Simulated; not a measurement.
# Ba: a listed cell, distorted in several ways, part 2 of 2

A set of self-consistent runs on Ba under random distortions, further strains and shifts, swapped elements, distortions that keep the symmetry, to map its energy surface near the listed cell.

DFT PBE, scalar-relativistic, plane waves, PAW. Earlier steps stand in the parts before.

### 7 A distortion of lower symmetry

What differs from the listed cell: strain xx, yy, zz, yz, xz, xy = -3.6, -3.6, -3.6, -6.0, +6.0, -6.0 %.

The input, input.yaml:

```yaml
crystal:
  lattice:
    - [-2.411225, 2.411225, 2.111225]
    - [2.711225, -2.711225, 2.711225]
    - [2.111225, 2.411225, -2.411225]
  atoms:
    - { symbol: Ba, position: [0.0, 0.0, 0.0] }
basis:
  ecutwfc: 420
kpoints:
  mp_grid: { grid: [12, 12, 12] }
hamiltonian:
  xc: pbe
scf:
  occupations: { method: gaussian, width: 0.1 }
output:
  forces: true
  stress: true
  eigenvalues: true
```

Started as:

```
dft run input.yaml --threads 1 --pin off --max-ram 1331MiB --backend cpu --events-out ev --progress --plain --runs-dir out
```

The log of the run (excerpt; [...] marks lines left out):

```text
Warning: RAYON_NUM_THREADS=1 ignored (pool sized by the plan → 1); use --threads N
[...]
Pseudopotentials: kind: paw
Pseudopotential: Ba, paw, valence charge 10, recommended cutoff 420 eV (normal), Ba.paw
Functional definition: PBE
[...]
Crystal: 1 atoms, lattice volume = 55.451 Å³
Basis set: ecut = 420 eV, 1079 PW (Γ), exchange–correlation on 54×64×54 points (8 copies of the dense FFT grid, shifted against one another)
Bands: 9, of which v1, the nominal top of the filled ones, is band 5 counted from 1 (4 counted from 0)
Symmetry: 12 space group operations
Space group: R-3m (ITA 166), of the structure as read, at distance tolerance 3.8e-5 Å
k-points: 189 of 1728
[...]
SCF iter   1: F=—  HF=-5949.440945 eV  |F-HF|=—  |Δ(HF+E_count)|=         —  Δρ=1.53e-3  dr2=1.73e-3  ethr=1.77e-3  ⟨swp⟩=7.6  Hψ=16824  notcnv=0
[...]
SCF iter   6: F=-5949.441476 eV  HF=-5949.441476 eV  |F-HF|=6.01e-9  |Δ(HF+E_count)|=   1.23e-7  Δρ=3.25e-6  dr2=5.95e-9  ethr=1.00e-9  ⟨swp⟩=6.1  Hψ=10289  notcnv=0
[...]
SCF converged after 6 iterations
Free energy (F): -5949.441476 eV
[...]
E sigma→0 (E₀):  -5949.438358 eV
Entropy (-TS):   -0.006235 eV (-6.235 meV/atom)
Fermi energy:    6.822353 eV
[...]
--- Forces (eV/Å), atoms counted from 1 ---
  atom   1  Ba     0.00000000     0.00000000    -0.00000000
[...]
--- Stress (GPa, compression-positive) ---
        1.388737       0.939406      -0.939406
        0.939406       1.388737       0.939406
       -0.939406       0.939406       1.388737
  P = ⅓ Tr σ = 1.3887 GPa (13.887 kbar)
--- Band table (eV; the first three rows and the last of 189) ---
  k-point 0: bands = ["-21.8934", "-6.7863", "-6.6953", "-6.6953", "4.0907", "8.0895", "8.0895", "9.8425", "10.7832"]
[...]
```

Wall time 12 s (1 thread of an x86-64 CPU, shared host); peak memory 0.41 GiB.

### 8 A distortion of lower symmetry

Against the listed cell: strain xx, yy, zz, yz, xz, xy = +0.7, +0.7, +3.7, +0.0, +0.0, +0.0 %.

The input, input.yaml:

```yaml
crystal:
  lattice:
    - [-2.51675, 2.51675, 2.59175]
    - [2.51675, -2.51675, 2.59175]
    - [2.51675, 2.51675, -2.59175]
  atoms:
    - { symbol: Ba, position: [0.0, 0.0, 0.0] }
basis:
  ecutwfc: 420
kpoints:
  mp_grid: { grid: [10, 10, 10] }
hamiltonian:
  xc: pbe
scf:
  occupations: { method: gaussian, width: 0.1 }
output:
  forces: true
  stress: true
  eigenvalues: true
```

Started as:

```
dft run input.yaml --threads 1 --pin off --max-ram 1331MiB --backend cpu --events-out ev --progress --plain --runs-dir out
```

The log of the run (excerpt; [...] marks lines left out):

```text
Warning: RAYON_NUM_THREADS=1 ignored (pool sized by the plan → 1); use --threads N
[...]
[... 3 set-up lines as earlier in the session ...]
[...]
Crystal: 1 atoms, lattice volume = 65.665 Å³
Basis set: ecut = 420 eV, 1285 PW (Γ), exchange–correlation on 60×60×60 points (8 copies of the dense FFT grid, shifted against one another)
Bands: 9, of which v1, the nominal top of the filled ones, is band 5 counted from 1 (4 counted from 0)
Symmetry: 16 space group operations
Space group: I4/mmm (ITA 139), of the structure as read, at distance tolerance 4.0e-5 Å
k-points: 102 of 1000
[...]
SCF iter   1: F=—  HF=-5949.539472 eV  |F-HF|=—  |Δ(HF+E_count)|=         —  Δρ=9.14e-4  dr2=8.09e-4  ethr=1.77e-3  ⟨swp⟩=7.6  Hψ=9062  notcnv=0
[...]
SCF iter   6: F=-5949.539468 eV  HF=-5949.539468 eV  |F-HF|=1.02e-9  |Δ(HF+E_count)|=   2.04e-8  Δρ=1.17e-6  dr2=1.11e-9  ethr=2.39e-10  ⟨swp⟩=3.1  Hψ=3484  notcnv=0
[...]
SCF converged after 6 iterations
Free energy (F): -5949.539468 eV
[...]
E sigma→0 (E₀):  -5949.535937 eV
Entropy (-TS):   -0.007063 eV (-7.063 meV/atom)
Fermi energy:    5.516620 eV
[...]
--- Forces (eV/Å), atoms counted from 1 ---
  atom   1  Ba     0.00000000     0.00000000     0.00000000
[...]
--- Stress (GPa, compression-positive) ---
       -0.264948       0.000000      -0.000000
        0.000000      -0.264948      -0.000000
        0.000000       0.000000      -0.379978
  P = ⅓ Tr σ = -0.3033 GPa (-3.033 kbar)
--- Band table (eV; the first three rows and the last of 102) ---
  k-point 0: bands = ["-23.4099", "-8.3831", "-8.3824", "-8.3824", "2.8106", "7.2681", "7.2681", "7.4332", "8.5436"]
[...]
```

It took 7.4 s on 1 thread of an x86-64 CPU, shared host; peak memory 0.38 GiB.

### 9 One element swapped, cell strained: Ba → Mg, first probe

What differs from the listed cell: Mg takes all sites of Ba, and lengths are scaled by 0.793 as a first guess of the size; strain xx, yy, zz, yz, xz, xy = +3.3, +3.3, +3.3, +0.0, +0.0, +0.0 %.

The input, input.yaml:

```yaml
crystal:
  lattice:
    - [-2.0483307209, 2.0483307209, 2.0483307209]
    - [2.0483307209, -2.0483307209, 2.0483307209]
    - [2.0483307209, 2.0483307209, -2.0483307209]
  atoms:
    - { symbol: Mg, position: [0.0, 0.0, 0.0] }
basis:
  ecutwfc: 420
kpoints:
  mp_grid: { grid: [6, 6, 6] }
hamiltonian:
  xc: pbe
scf:
  occupations: { method: gaussian, width: 0.1 }
output:
  forces: true
  stress: true
  eigenvalues: true
```

Started as:

```
dft run input.yaml --threads 1 --pin off --max-ram 1331MiB --backend cpu --events-out ev --progress --plain --runs-dir out
```

The log of the run (excerpt; [...] marks lines left out):

```text
Warning: RAYON_NUM_THREADS=1 ignored (pool sized by the plan → 1); use --threads N
[...]
[... 1 set-up line as earlier in the session ...]
Pseudopotential: Mg, paw, valence charge 10, recommended cutoff 420 eV (normal), Mg.paw
[... 1 set-up line as earlier in the session ...]
[...]
Crystal: 1 atoms, lattice volume = 34.376 Å³
Basis set: ecut = 420 eV, 675 PW (Γ), exchange–correlation on 48×48×48 points (8 copies of the dense FFT grid, shifted against one another)
Bands: 9, of which v1, the nominal top of the filled ones, is band 5 counted from 1 (4 counted from 0)
[... 1 set-up line as earlier in the session ...]
Space group: Im-3m (ITA 229), of the structure as read, at distance tolerance 3.3e-5 Å
k-points: 16 of 216
[...]
SCF iter   1: F=—  HF=-1923.473533 eV  |F-HF|=—  |Δ(HF+E_count)|=         —  Δρ=7.35e-4  dr2=1.90e-4  ethr=1.77e-3  ⟨swp⟩=5.5  Hψ=1003  notcnv=0
[...]
SCF iter   6: F=-1923.473580 eV  HF=-1923.473580 eV  |F-HF|=6.27e-10  |Δ(HF+E_count)|=   1.26e-8  Δρ=2.15e-6  dr2=1.79e-9  ethr=1.25e-10  ⟨swp⟩=1.5  Hψ=456  notcnv=0
[...]
SCF converged after 6 iterations
Free energy (F): -1923.473580 eV
[...]
E sigma→0 (E₀):  -1923.470864 eV
Entropy (-TS):   -0.005433 eV (-5.433 meV/atom)
Fermi energy:    2.898817 eV
[...]
--- Forces (eV/Å), atoms counted from 1 ---
  atom   1  Mg     0.00000000     0.00000000     0.00000000
[...]
--- Stress (GPa, compression-positive) ---
       -5.837677      -0.000000      -0.000000
       -0.000000      -5.837677       0.000000
       -0.000000       0.000000      -5.837677
  P = ⅓ Tr σ = -5.8377 GPa (-58.377 kbar)
--- Band table (eV; the first three rows and the last of 16) ---
  k-point 0: bands = ["-73.7249", "-40.4779", "-40.4779", "-40.4779", "-2.5084", "13.4184", "13.4184", "13.4184", "13.4231"]
[...]
```

It took 1.1 s on 1 thread of an x86-64 CPU, shared host; peak memory 0.27 GiB.

### 10 One element swapped, cell strained: Ba → Mg

Changes to input.yaml since step 9:

```diff
@@ -10,3 +10,3 @@
 kpoints:
-  mp_grid: { grid: [6, 6, 6] }
+  mp_grid: { grid: [14, 14, 14] }
 hamiltonian:
@@ -19 +19,2 @@
   eigenvalues: true
+  populations: true
```

Started as:

```
dft run input.yaml --threads 1 --pin off --max-ram 1331MiB --backend cpu --events-out ev --progress --plain --runs-dir out
```

The log of the run (excerpt; [...] marks lines left out):

```text
Warning: RAYON_NUM_THREADS=1 ignored (pool sized by the plan → 1); use --threads N
[...]
[... 3 set-up lines as earlier in the session ...]
[...]
Crystal: 1 atoms, lattice volume = 34.376 Å³
Basis set: ecut = 420 eV, 675 PW (Γ), exchange–correlation on 48×48×48 points (8 copies of the dense FFT grid, shifted against one another)
Bands: 9, of which v1, the nominal top of the filled ones, is band 5 counted from 1 (4 counted from 0)
[... 2 set-up lines as earlier in the session ...]
k-points: 104 of 2744
[...]
SCF iter   1: F=—  HF=-1923.468138 eV  |F-HF|=—  |Δ(HF+E_count)|=         —  Δρ=7.20e-4  dr2=1.63e-4  ethr=1.77e-3  ⟨swp⟩=5.5  Hψ=6555  notcnv=0
[...]
SCF iter   6: F=-1923.468191 eV  HF=-1923.468191 eV  |F-HF|=5.20e-10  |Δ(HF+E_count)|=   5.76e-9  Δρ=1.40e-6  dr2=4.52e-10  ethr=1.13e-10  ⟨swp⟩=2.1  Hψ=3013  notcnv=0
[...]
SCF converged after 6 iterations
Free energy (F): -1923.468191 eV
[...]
E sigma→0 (E₀):  -1923.466789 eV
Entropy (-TS):   -0.002805 eV (-2.805 meV/atom)
Fermi energy:    2.861176 eV
[...]
--- Forces (eV/Å), atoms counted from 1 ---
  atom   1  Mg     0.00000000    -0.00000000    -0.00000000
[...]
--- Stress (GPa, compression-positive) ---
       -5.899493       0.000000       0.000000
        0.000000      -5.899493      -0.000000
        0.000000       0.000000      -5.899493
  P = ⅓ Tr σ = -5.8995 GPa (-58.995 kbar)
--- Band table (eV; the first three rows and the last of 104) ---
  k-point 0: bands = ["-73.7314", "-40.4844", "-40.4844", "-40.4844", "-2.5089", "13.4175", "13.4175", "13.4175", "13.4226"]
[...]
--- Löwdin populations: 1 site ---
  site symbol       q [e]
     0     Mg      9.5503
  spilling = 0.044974 (of n_electrons = 10.000000)
```

Run time: 3.9 s. Hardware: 1 thread of an x86-64 CPU, shared host; peak memory 0.31 GiB.

Site by site:

| atom | Löwdin electrons |
| --- | --- |
| Mg1 | 9.55 |

The Löwdin counts miss 0.45 of the 10 electrons, which the atomic orbitals do not span, so they are no charges.

### 11 Results

The summary covers parts 1 to 2.

```
step                                         case  energy (meV/atom)  pressure (GPa)  largest force (eV/Å)  gap on the mesh (eV)
   2              a change within the space group               +0.0             0.6                  0.00                  0.00
   3           a random distortion, cell strained             +28.2*             1.3                  0.00                  0.00
   4              a change within the space group              +10.3             1.0                  0.00                  0.00
   5              a change within the space group              +21.6            -0.9                  0.00                  0.00
   6       random moves and strain, cell strained              -0.5*             0.4                  0.00                  0.00
   7               a distortion of lower symmetry              +95.4             1.4                  0.00                  0.00
   8               a distortion of lower symmetry              -2.2*            -0.3                  0.00                  0.00
  10  one element swapped, cell strained: Ba → Mg                n/a            -5.9                  0.00                  0.00
```

Energies are counted from step 2, with the smearing taken to zero; a star marks another k mesh, which can shift energies by itself, so starred rows don't rank against the others. Other atoms or functionals have another zero of energy (n/a). A gap of 0.00 means none on the mesh at this level.

In words: With one atom in the cell, moving it shifts the whole crystal, so no force arises from that. The distorted cells of the listed formula and level show no gap on the mesh.
